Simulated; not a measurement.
# SBr+ (triplet): PBE, BLYP, r2SCAN, B97M-V, PBE0, B3LYP, wB97M-V, B2PLYP over vertical gaps between states, def2-QZVPP

How well do these functionals follow the top wave-function level for SBr+ (triplet) over vertical gaps between states?

Computed with an electronic-structure code, Gaussian basis. Level: def2-QZVPP, all electrons in the functionals, frozen cores in the correlation of double hybrids and RPA.

Plan: PBE, BLYP, r2SCAN, B97M-V, PBE0, B3LYP, wB97M-V, B2PLYP, at charge 1, triplet; charge 1, singlet; charge 1, quintet.

6 further runs of the same task are left out: 6 set aside as unsound or not needed.

### Step 1. The system

The geometry is a PBE0/def2-TZVP stationary point (not a proven minimum). No spin-orbit coupling is included. The filled d shell of Br may be among the frozen orbitals whatever the setting's name suggests; the logs give the count.

2 atoms, charge 1, spin multiplicity 3.

Atoms are counted from 1 here; the program's logs count them from 0.

Bond lengths: S1–Br2 2.025 Å.

No dispersion term is added; B97M-V, wB97M-V hold VV10 nonlocal correlation. B3LYP takes the VWN-RPA correlation.

The geometry shown and the zero of energy belong to the point charge 1, triplet. The yardstick, RCCSD(T), and other wave-function levels (R restricted, U unrestricted, valence and pair active spaces) come from earlier runs.

### Step 2. PBE, charge 1, triplet

in.yaml reads:

```yaml
crystal:
  periodic: [false, false, false]
  atoms:
    - {symbol: S, position_ang: [0.000000, 0.000000, 0.000000]}
    - {symbol: Br, position_ang: [0.000000, 0.000000, 2.025300]}
basis:
  gaussian: {orbitals: "def2-QZVPP.json"}
total_charge: 1
magnetization: {spin_polarized: true, initial_magnetization: 2}
hamiltonian: {xc: {name: PBE}}
output: {orbitals: {seedname: orbitals}}
```

Launch:

```bash
$ dft run in.yaml --threads 1 --pin off --events-out ev --progress --plain --max-ram 2393MiB
```

The program printed:

```text
Functional definition: PBE
  name "PBE"
  cite "Perdew, Burke & Ernzerhof, Phys. Rev. Lett. 77, 3865 (1996) doi:10.1103/PhysRevLett.77.3865"
  parent pbe
  parameter kappa = 0.804
  parameter beta = 0.06672455060314922
  exchange = pbe_x(kappa = kappa, mu = beta*pi^2/3)
  correlation = pbe_c(beta = beta)
797 factors; their error is unknown
mean field evaluation 1: about -80857.0719 eV, gradient 1.9e1 eV
mean field evaluation 2: about -80853.4194 eV, gradient 3.3e1 eV
mean field evaluation 4: about -80858.7076 eV, gradient 2.7e0 eV
mean field evaluation 8: about -80858.7267 eV, gradient 1.0e-1 eV
mean field evaluation 16: about -80858.7267 eV, gradient 1.4e-5 eV
mean field -80858.72672226 eV, -2971.5033990295 hartree, gradient 1.4e-5 eV, S^2 2.004232; 0 other end points of the search recorded, 0 dependent functions left out
reference -80858.72675448 eV, -2971.5034002136 hartree; 26, 24 occupied and 133, 135 virtual orbitals, 797 factors
Total energy: -80858.72675448 eV, -2971.5034002136 hartree
```

Wall time 3.3 s (1 thread of Arm Neoverse V2, shared host).

From the report: ⟨S²⟩ of the determinant 2.004 (pure triplet: 2.00).

### Step 3. PBE, charge 1, singlet

Changes to in.yaml since step 2:

```diff
@@ -8,3 +8,3 @@
 total_charge: 1
-magnetization: {spin_polarized: true, initial_magnetization: 2}
+magnetization: {spin_polarized: true, initial_magnetization: 0}
 hamiltonian: {xc: {name: PBE}}
```

Launched as before.

The program printed:

```text
Functional definition: PBE
  name "PBE"
  cite "Perdew, Burke & Ernzerhof, Phys. Rev. Lett. 77, 3865 (1996) doi:10.1103/PhysRevLett.77.3865"
  parent pbe
  parameter kappa = 0.804
  parameter beta = 0.06672455060314922
  exchange = pbe_x(kappa = kappa, mu = beta*pi^2/3)
  correlation = pbe_c(beta = beta)
797 factors; their error is unknown
mean field evaluation 1: about -80855.9506 eV, gradient 1.9e1 eV
mean field evaluation 2: about -80851.5856 eV, gradient 3.5e1 eV
mean field evaluation 4: about -80857.1811 eV, gradient 8.8e0 eV
mean field evaluation 8: about -80857.4929 eV, gradient 5.2e0 eV
mean field evaluation 16: about -80857.5956 eV, gradient 1.0e-5 eV
mean field evaluation 32: about -80857.4915 eV, gradient 5.2e0 eV
mean field evaluation 64: about -80858.4771 eV, gradient 8.9e-6 eV
mean field -80858.47706308 eV, -2971.4942242238 hartree, gradient 2.3e-5 eV, S^2 1.006183; 8 other end points of the search recorded, 0 dependent functions left out
reference -80858.47709470 eV, -2971.4942253861 hartree; 25, 25 occupied and 134, 134 virtual orbitals, 797 factors
Total energy: -80858.47709470 eV, -2971.4942253861 hartree
```

Wall time 17 s (1 thread of Arm Neoverse V2, shared host); peak memory 0.31 GiB.

From the report: ⟨S²⟩ of the determinant 1.006 (pure singlet: 0.00). The determinant is far from a pure spin state, so its energy mixes those of several spin states (harmless only where they are near-degenerate, as at dissociation).

From charge 1, triplet: +0.250 eV.

### Step 4. PBE, charge 1, quintet

Changes to in.yaml since step 3:

```diff
@@ -8,3 +8,3 @@
 total_charge: 1
-magnetization: {spin_polarized: true, initial_magnetization: 0}
+magnetization: {spin_polarized: true, initial_magnetization: 4}
 hamiltonian: {xc: {name: PBE}}
```

The command is unchanged.

The program printed:

```text
Functional definition: PBE
  name "PBE"
  cite "Perdew, Burke & Ernzerhof, Phys. Rev. Lett. 77, 3865 (1996) doi:10.1103/PhysRevLett.77.3865"
  parent pbe
  parameter kappa = 0.804
  parameter beta = 0.06672455060314922
  exchange = pbe_x(kappa = kappa, mu = beta*pi^2/3)
  correlation = pbe_c(beta = beta)
797 factors; their error is unknown
mean field evaluation 1: about -80850.7664 eV, gradient 2.0e1 eV
mean field evaluation 2: about -80844.2213 eV, gradient 3.6e1 eV
mean field evaluation 4: about -80852.6057 eV, gradient 2.3e0 eV
mean field evaluation 8: about -80852.6111 eV, gradient 1.1e-1 eV
mean field evaluation 16: about -80852.6112 eV, gradient 1.5e-5 eV
mean field evaluation 32: about -80851.8300 eV, gradient 1.1e0 eV
mean field -80852.61115784 eV, -2971.2786561826 hartree, gradient 1.5e-5 eV, S^2 6.003407; 6 other end points of the search recorded, 0 dependent functions left out
reference -80852.61119230 eV, -2971.2786574487 hartree; 27, 23 occupied and 132, 136 virtual orbitals, 797 factors
Total energy: -80852.61119230 eV, -2971.2786574487 hartree
```

Run time: 11 s. Hardware: 1 thread of Arm Neoverse V2, shared host; peak memory 0.28 GiB.

From the report: ⟨S²⟩ of the determinant 6.003 (pure quintet: 6.00).

From charge 1, triplet: +6.116 eV.

### Step 5. BLYP, charge 1, triplet

Changes to in.yaml since step 4:

```diff
@@ -8,4 +8,3 @@
 total_charge: 1
-magnetization: {spin_polarized: true, initial_magnetization: 4}
-hamiltonian: {xc: {name: PBE}}
-output: {orbitals: {seedname: orbitals}}
+magnetization: {spin_polarized: true, initial_magnetization: 2}
+hamiltonian: {xc: {name: BLYP}}
```

The command is unchanged.

The program printed:

```text
Functional definition: BLYP
  name "BLYP"
  cite "Becke, Phys. Rev. A 38, 3098 (1988) doi:10.1103/PhysRevA.38.3098"
  cite "Lee, Yang & Parr, Phys. Rev. B 37, 785 (1988) doi:10.1103/PhysRevB.37.785"
  parameter beta = 0.0042
  parameter a = 0.04918
  parameter b = 0.132
  parameter c = 0.2533
  parameter d = 0.349
  exchange = b88_x(beta = beta)
  correlation = lyp_c(a = a, b = b, c = c, d = d)
797 factors; their error is unknown
mean field evaluation 1: about -80873.0412 eV, gradient 2.0e1 eV
mean field evaluation 2: about -80869.1984 eV, gradient 3.4e1 eV
mean field evaluation 4: about -80874.7777 eV, gradient 2.7e0 eV
mean field evaluation 8: about -80874.7925 eV, gradient 1.0e-1 eV
mean field evaluation 16: about -80874.7925 eV, gradient 2.0e-5 eV
mean field -80874.79253949 eV, -2972.0938069231 hartree, gradient 2.0e-5 eV, S^2 2.003805; 0 other end points of the search recorded, 0 dependent functions left out
reference -80874.79279095 eV, -2972.0938161639 hartree; 26, 24 occupied and 133, 135 virtual orbitals, 797 factors
Total energy: -80874.79279095 eV, -2972.0938161639 hartree
```

Wall time 3.9 s (1 thread of Arm Neoverse V2, shared host).

From the report: ⟨S²⟩ of the determinant 2.004 (pure triplet: 2.00).

### Step 6. BLYP, charge 1, singlet

Changes to in.yaml since step 5:

```diff
@@ -8,3 +8,3 @@
 total_charge: 1
-magnetization: {spin_polarized: true, initial_magnetization: 2}
+magnetization: {spin_polarized: true, initial_magnetization: 0}
 hamiltonian: {xc: {name: BLYP}}
```

Same command.

The program printed, shortened:

```text
Functional definition: BLYP
  name "BLYP"
  cite "Becke, Phys. Rev. A 38, 3098 (1988) doi:10.1103/PhysRevA.38.3098"
  cite "Lee, Yang & Parr, Phys. Rev. B 37, 785 (1988) doi:10.1103/PhysRevB.37.785"
[...]
797 factors; their error is unknown
[...]
mean field -80874.56709353 eV, -2972.0855219367 hartree, gradient 1.6e-5 eV, S^2 1.005420; 7 other end points of the search recorded, 0 dependent functions left out
reference -80874.56734486 eV, -2972.0855311731 hartree; 25, 25 occupied and 134, 134 virtual orbitals, 797 factors
Total energy: -80874.56734486 eV, -2972.0855311731 hartree
```

Wall time 23 s (1 thread of Arm Neoverse V2, shared host); peak memory 0.34 GiB.

From the report: ⟨S²⟩ of the determinant 1.005 (pure singlet: 0.00). The determinant is far from a pure spin state, so its energy mixes those of several spin states (harmless only where they are near-degenerate, as at dissociation).

From charge 1, triplet: +0.225 eV.

### Step 7. BLYP, charge 1, quintet

Changes to in.yaml since step 6:

```diff
@@ -8,3 +8,3 @@
 total_charge: 1
-magnetization: {spin_polarized: true, initial_magnetization: 0}
+magnetization: {spin_polarized: true, initial_magnetization: 4}
 hamiltonian: {xc: {name: BLYP}}
```

The command is unchanged.

The program printed:

```text
Functional definition: BLYP
  name "BLYP"
  cite "Becke, Phys. Rev. A 38, 3098 (1988) doi:10.1103/PhysRevA.38.3098"
  cite "Lee, Yang & Parr, Phys. Rev. B 37, 785 (1988) doi:10.1103/PhysRevB.37.785"
  parameter beta = 0.0042
  parameter a = 0.04918
  parameter b = 0.132
  parameter c = 0.2533
  parameter d = 0.349
  exchange = b88_x(beta = beta)
  correlation = lyp_c(a = a, b = b, c = c, d = d)
797 factors; their error is unknown
mean field evaluation 1: about -80866.6017 eV, gradient 2.1e1 eV
mean field evaluation 2: about -80859.8545 eV, gradient 3.7e1 eV
mean field evaluation 4: about -80868.5659 eV, gradient 2.4e0 eV
mean field evaluation 8: about -80868.5705 eV, gradient 1.1e-1 eV
mean field evaluation 16: about -80868.5705 eV, gradient 6.7e-5 eV
mean field evaluation 32: about -80868.5705 eV, gradient 6.9e-6 eV
mean field -80868.57053993 eV, -2971.8651526566 hartree, gradient 1.7e-5 eV, S^2 6.002906; 6 other end points of the search recorded, 0 dependent functions left out
reference -80868.57079163 eV, -2971.8651619063 hartree; 27, 23 occupied and 132, 136 virtual orbitals, 797 factors
Total energy: -80868.57079163 eV, -2971.8651619063 hartree
```

Wall time 12 s (1 thread of Arm Neoverse V2, shared host); peak memory 0.28 GiB.

From the report: ⟨S²⟩ of the determinant 6.003 (pure quintet: 6.00).

From charge 1, triplet: +6.222 eV.

### Step 8. r2SCAN, charge 1, triplet

Changes to in.yaml since step 7:

```diff
@@ -8,3 +8,3 @@
 total_charge: 1
-magnetization: {spin_polarized: true, initial_magnetization: 4}
-hamiltonian: {xc: {name: BLYP}}
+magnetization: {spin_polarized: true, initial_magnetization: 2}
+hamiltonian: {xc: {name: r2SCAN}}
```

Same command.

The program printed:

```text
Functional definition: r2SCAN
  name "r2SCAN"
  cite "Furness, Kaplan, Ning, Perdew & Sun, J. Phys. Chem. Lett. 11, 8208 (2020) doi:10.1021/acs.jpclett.0c02405"
  cite "Furness, Kaplan, Ning, Perdew & Sun, J. Phys. Chem. Lett. 11, 9248 (2020) doi:10.1021/acs.jpclett.0c03077"
  parent r2scan
  parameter k0 = 0.174
  parameter k1 = 0.065
  parameter a1 = 4.9479
  exchange = r2scan_x(k0 = k0, k1 = k1, a1 = a1)
  correlation = r2scan_c
797 factors; their error is unknown
mean field evaluation 1: about -80871.2100 eV, gradient 1.7e1 eV
mean field evaluation 2: about -80869.6655 eV, gradient 2.6e1 eV
mean field evaluation 4: about -80872.4328 eV, gradient 2.8e0 eV
mean field evaluation 8: about -80872.4537 eV, gradient 1.5e-1 eV
mean field evaluation 16: about -80872.4537 eV, gradient 5.2e-5 eV
mean field -80872.45369707 eV, -2972.0078560492 hartree, gradient 5.2e-5 eV, S^2 2.009861; 0 other end points of the search recorded, 0 dependent functions left out
reference -80872.45370924 eV, -2972.0078564966 hartree; 26, 24 occupied and 133, 135 virtual orbitals, 797 factors
Total energy: -80872.45370924 eV, -2972.0078564966 hartree
```

It took 10 s on 1 thread of Arm Neoverse V2, shared host.

From the report: ⟨S²⟩ of the determinant 2.010 (pure triplet: 2.00).

### Step 9. r2SCAN, charge 1, singlet

Changes to in.yaml since step 8:

```diff
@@ -8,3 +8,3 @@
 total_charge: 1
-magnetization: {spin_polarized: true, initial_magnetization: 2}
+magnetization: {spin_polarized: true, initial_magnetization: 0}
 hamiltonian: {xc: {name: r2SCAN}}
```

Same command.

The program printed, shortened:

```text
Functional definition: r2SCAN
  name "r2SCAN"
  cite "Furness, Kaplan, Ning, Perdew & Sun, J. Phys. Chem. Lett. 11, 8208 (2020) doi:10.1021/acs.jpclett.0c02405"
  cite "Furness, Kaplan, Ning, Perdew & Sun, J. Phys. Chem. Lett. 11, 9248 (2020) doi:10.1021/acs.jpclett.0c03077"
  parent r2scan
[...]
797 factors; their error is unknown
[...]
mean field -80872.15522656 eV, -2971.9968874604 hartree, gradient 5.9e-5 eV, S^2 1.013716; 6 other end points of the search recorded, 0 dependent functions left out
reference -80872.15523866 eV, -2971.9968879050 hartree; 25, 25 occupied and 134, 134 virtual orbitals, 797 factors
Total energy: -80872.15523866 eV, -2971.9968879050 hartree
```

It took 57 s on 1 thread of Arm Neoverse V2, shared host; peak memory 0.38 GiB.

From the report: ⟨S²⟩ of the determinant 1.014 (pure singlet: 0.00). The determinant is far from a pure spin state, so its energy mixes those of several spin states (harmless only where they are near-degenerate, as at dissociation).

From charge 1, triplet: +0.298 eV.

### Step 10. r2SCAN, charge 1, quintet

Changes to in.yaml since step 9:

```diff
@@ -8,3 +8,3 @@
 total_charge: 1
-magnetization: {spin_polarized: true, initial_magnetization: 0}
+magnetization: {spin_polarized: true, initial_magnetization: 4}
 hamiltonian: {xc: {name: r2SCAN}}
```

The command is unchanged.

The program printed, shortened:

```text
Functional definition: r2SCAN
  name "r2SCAN"
  cite "Furness, Kaplan, Ning, Perdew & Sun, J. Phys. Chem. Lett. 11, 8208 (2020) doi:10.1021/acs.jpclett.0c02405"
  cite "Furness, Kaplan, Ning, Perdew & Sun, J. Phys. Chem. Lett. 11, 9248 (2020) doi:10.1021/acs.jpclett.0c03077"
  parent r2scan
[...]
797 factors; their error is unknown
[...]
mean field -80866.44194311 eV, -2971.7869281663 hartree, gradient 1.7e-5 eV, S^2 6.007212; 6 other end points of the search recorded, 0 dependent functions left out
reference -80866.44195588 eV, -2971.7869286356 hartree; 27, 23 occupied and 132, 136 virtual orbitals, 797 factors
Total energy: -80866.44195588 eV, -2971.7869286356 hartree
```

Run time: 31 s. Hardware: 1 thread of Arm Neoverse V2, shared host; peak memory 0.32 GiB.

From the report: ⟨S²⟩ of the determinant 6.007 (pure quintet: 6.00).

From charge 1, triplet: +6.012 eV.

### Step 11. B97M-V, charge 1, triplet

Changes to in.yaml since step 10:

```diff
@@ -8,3 +8,3 @@
 total_charge: 1
-magnetization: {spin_polarized: true, initial_magnetization: 4}
-hamiltonian: {xc: {name: r2SCAN}}
+magnetization: {spin_polarized: true, initial_magnetization: 2}
+hamiltonian: {xc: {name: B97M-V}}
```

The command is unchanged.

The program printed, shortened:

```text
Functional definition: B97M-V
  name "B97M-V"
  cite "Mardirossian & Head-Gordon, J. Chem. Phys. 142, 074111 (2015) doi:10.1063/1.4907719"
  cite "Becke, J. Chem. Phys. 107, 8554 (1997) doi:10.1063/1.475007"
  cite "Vydrov & Van Voorhis, J. Chem. Phys. 133, 244103 (2010) doi:10.1063/1.3521275"
  # Of w^i u^j: cxij and so on, Table III.
[...]
  gx(w, u) = cx00 + cx01*u + cx02*u^2 + (cx10 + cx11*u)*w
  gss(w, u) = css00 + css02*u^2 + css10*w + (css32*w^3 + css42*w^4)*u^2
  gos(w, u) = cos00 + cos01*u + cos03*u^3 + cos10*w + cos32*w^3*u^2
[...]
      + integral(e_c_pw_mod_opposite_spin*gos(b97_w_opposite, b97_u_opposite)) + vv10(b, c)
797 factors; their error is unknown
[...]
mean field -80857.95125816 eV, -2971.4749012495 hartree, gradient 3.8e-5 eV, S^2 2.007732; 0 other end points of the search recorded, 0 dependent functions left out
reference -80857.95130542 eV, -2971.4749029863 hartree; 26, 24 occupied and 133, 135 virtual orbitals, 797 factors
Total energy: -80857.95130542 eV, -2971.4749029863 hartree
```

It took 13 s on 1 thread of Arm Neoverse V2, shared host; peak memory 0.26 GiB.

From the report: ⟨S²⟩ of the determinant 2.008 (pure triplet: 2.00).

### Step 12. B97M-V, charge 1, singlet

Changes to in.yaml since step 11:

```diff
@@ -8,3 +8,3 @@
 total_charge: 1
-magnetization: {spin_polarized: true, initial_magnetization: 2}
+magnetization: {spin_polarized: true, initial_magnetization: 0}
 hamiltonian: {xc: {name: B97M-V}}
```

The command is unchanged.

The program printed, shortened:

```text
Functional definition: B97M-V
  name "B97M-V"
  cite "Mardirossian & Head-Gordon, J. Chem. Phys. 142, 074111 (2015) doi:10.1063/1.4907719"
  cite "Becke, J. Chem. Phys. 107, 8554 (1997) doi:10.1063/1.475007"
  cite "Vydrov & Van Voorhis, J. Chem. Phys. 133, 244103 (2010) doi:10.1063/1.3521275"
  # Of w^i u^j: cxij and so on, Table III.
[...]
  gx(w, u) = cx00 + cx01*u + cx02*u^2 + (cx10 + cx11*u)*w
  gss(w, u) = css00 + css02*u^2 + css10*w + (css32*w^3 + css42*w^4)*u^2
  gos(w, u) = cos00 + cos01*u + cos03*u^3 + cos10*w + cos32*w^3*u^2
[...]
      + integral(e_c_pw_mod_opposite_spin*gos(b97_w_opposite, b97_u_opposite)) + vv10(b, c)
797 factors; their error is unknown
[...]
mean field -80857.65128365 eV, -2971.4638773895 hartree, gradient 2.4e-5 eV, S^2 1.009000; 7 other end points of the search recorded, 0 dependent functions left out
reference -80857.65133037 eV, -2971.4638791067 hartree; 25, 25 occupied and 134, 134 virtual orbitals, 797 factors
Total energy: -80857.65133037 eV, -2971.4638791067 hartree
```

Wall time 61 s (1 thread of Arm Neoverse V2, shared host); peak memory 0.4 GiB.

From the report: ⟨S²⟩ of the determinant 1.009 (pure singlet: 0.00). The determinant is far from a pure spin state, so its energy mixes those of several spin states (harmless only where they are near-degenerate, as at dissociation).

From charge 1, triplet: +0.300 eV.

### Step 13. B97M-V, charge 1, quintet

Changes to in.yaml since step 12:

```diff
@@ -8,3 +8,3 @@
 total_charge: 1
-magnetization: {spin_polarized: true, initial_magnetization: 0}
+magnetization: {spin_polarized: true, initial_magnetization: 4}
 hamiltonian: {xc: {name: B97M-V}}
```

Launched as before.

The program printed, shortened:

```text
Functional definition: B97M-V
  name "B97M-V"
  cite "Mardirossian & Head-Gordon, J. Chem. Phys. 142, 074111 (2015) doi:10.1063/1.4907719"
  cite "Becke, J. Chem. Phys. 107, 8554 (1997) doi:10.1063/1.475007"
  cite "Vydrov & Van Voorhis, J. Chem. Phys. 133, 244103 (2010) doi:10.1063/1.3521275"
  # Of w^i u^j: cxij and so on, Table III.
[...]
  gx(w, u) = cx00 + cx01*u + cx02*u^2 + (cx10 + cx11*u)*w
  gss(w, u) = css00 + css02*u^2 + css10*w + (css32*w^3 + css42*w^4)*u^2
  gos(w, u) = cos00 + cos01*u + cos03*u^3 + cos10*w + cos32*w^3*u^2
[...]
      + integral(e_c_pw_mod_opposite_spin*gos(b97_w_opposite, b97_u_opposite)) + vv10(b, c)
797 factors; their error is unknown
[...]
mean field -80851.96173345 eV, -2971.2547902764 hartree, gradient 4.2e-5 eV, S^2 6.006201; 5 other end points of the search recorded, 0 dependent functions left out
reference -80851.96178266 eV, -2971.2547920849 hartree; 27, 23 occupied and 132, 136 virtual orbitals, 797 factors
Total energy: -80851.96178266 eV, -2971.2547920849 hartree
```

It took 43 s on 1 thread of Arm Neoverse V2, shared host; peak memory 0.36 GiB.

From the report: ⟨S²⟩ of the determinant 6.006 (pure quintet: 6.00).

From charge 1, triplet: +5.990 eV.

### Step 14. PBE0, charge 1, triplet

Changes to in.yaml since step 13:

```diff
@@ -8,3 +8,4 @@
 total_charge: 1
-magnetization: {spin_polarized: true, initial_magnetization: 4}
-hamiltonian: {xc: {name: B97M-V}}
+magnetization: {spin_polarized: true, initial_magnetization: 2}
+hamiltonian: {xc: {name: PBE0}}
+output: {orbitals: {seedname: orbitals}}
```

Same command.

The program printed:

```text
Functional definition: PBE0
  name "PBE0"
  cite "Adamo & Barone, J. Chem. Phys. 110, 6158 (1999) doi:10.1063/1.478522"
  cite "Perdew, Burke & Ernzerhof, Phys. Rev. Lett. 77, 3865 (1996) doi:10.1103/PhysRevLett.77.3865"
  parent pbe
  parameter a = 0.25
  parameter kappa = 0.804
  parameter beta = 0.06672455060314922
  exchange = (1 - a)*pbe_x(kappa = kappa, mu = beta*pi^2/3) + a*exact_x
  correlation = pbe_c(beta = beta)
923 factors; their error is unknown
mean field evaluation 1: about -80860.6423 eV, gradient 1.3e1 eV
mean field evaluation 2: about -80860.4212 eV, gradient 1.7e1 eV
mean field evaluation 4: about -80861.4460 eV, gradient 2.2e0 eV
mean field evaluation 8: about -80861.4658 eV, gradient 3.0e-2 eV
mean field evaluation 16: about -80861.6576 eV, gradient 9.8e-6 eV
mean field -80861.65756556 eV, -2971.6111055343 hartree, gradient 9.8e-6 eV, S^2 2.009151; 0 other end points of the search recorded, 0 dependent functions left out
reference -80861.65758996 eV, -2971.6111064310 hartree; 26, 24 occupied and 133, 135 virtual orbitals, 923 factors
Total energy: -80861.65758996 eV, -2971.6111064310 hartree
```

Run time: 6.5 s. Hardware: 1 thread of Arm Neoverse V2, shared host; peak memory 0.35 GiB.

From the report: ⟨S²⟩ of the determinant 2.009 (pure triplet: 2.00).

### Step 15. PBE0, charge 1, singlet

Changes to in.yaml since step 14:

```diff
@@ -8,3 +8,3 @@
 total_charge: 1
-magnetization: {spin_polarized: true, initial_magnetization: 2}
+magnetization: {spin_polarized: true, initial_magnetization: 0}
 hamiltonian: {xc: {name: PBE0}}
```

Launched as before.

The program printed, shortened:

```text
Functional definition: PBE0
  name "PBE0"
  cite "Adamo & Barone, J. Chem. Phys. 110, 6158 (1999) doi:10.1063/1.478522"
  cite "Perdew, Burke & Ernzerhof, Phys. Rev. Lett. 77, 3865 (1996) doi:10.1103/PhysRevLett.77.3865"
  parent pbe
[...]
923 factors; their error is unknown
[...]
mean field -80861.37885031 eV, -2971.6008629377 hartree, gradient 1.5e-5 eV, S^2 1.011774; 5 other end points of the search recorded, 0 dependent functions left out
reference -80861.37887428 eV, -2971.6008638186 hartree; 25, 25 occupied and 134, 134 virtual orbitals, 923 factors
Total energy: -80861.37887428 eV, -2971.6008638186 hartree
```

It took 25 s on 1 thread of Arm Neoverse V2, shared host; peak memory 0.4 GiB.

From the report: ⟨S²⟩ of the determinant 1.012 (pure singlet: 0.00). The determinant is far from a pure spin state, so its energy mixes those of several spin states (harmless only where they are near-degenerate, as at dissociation).

From charge 1, triplet: +0.279 eV.

(Part 1 of 2 ends here.)
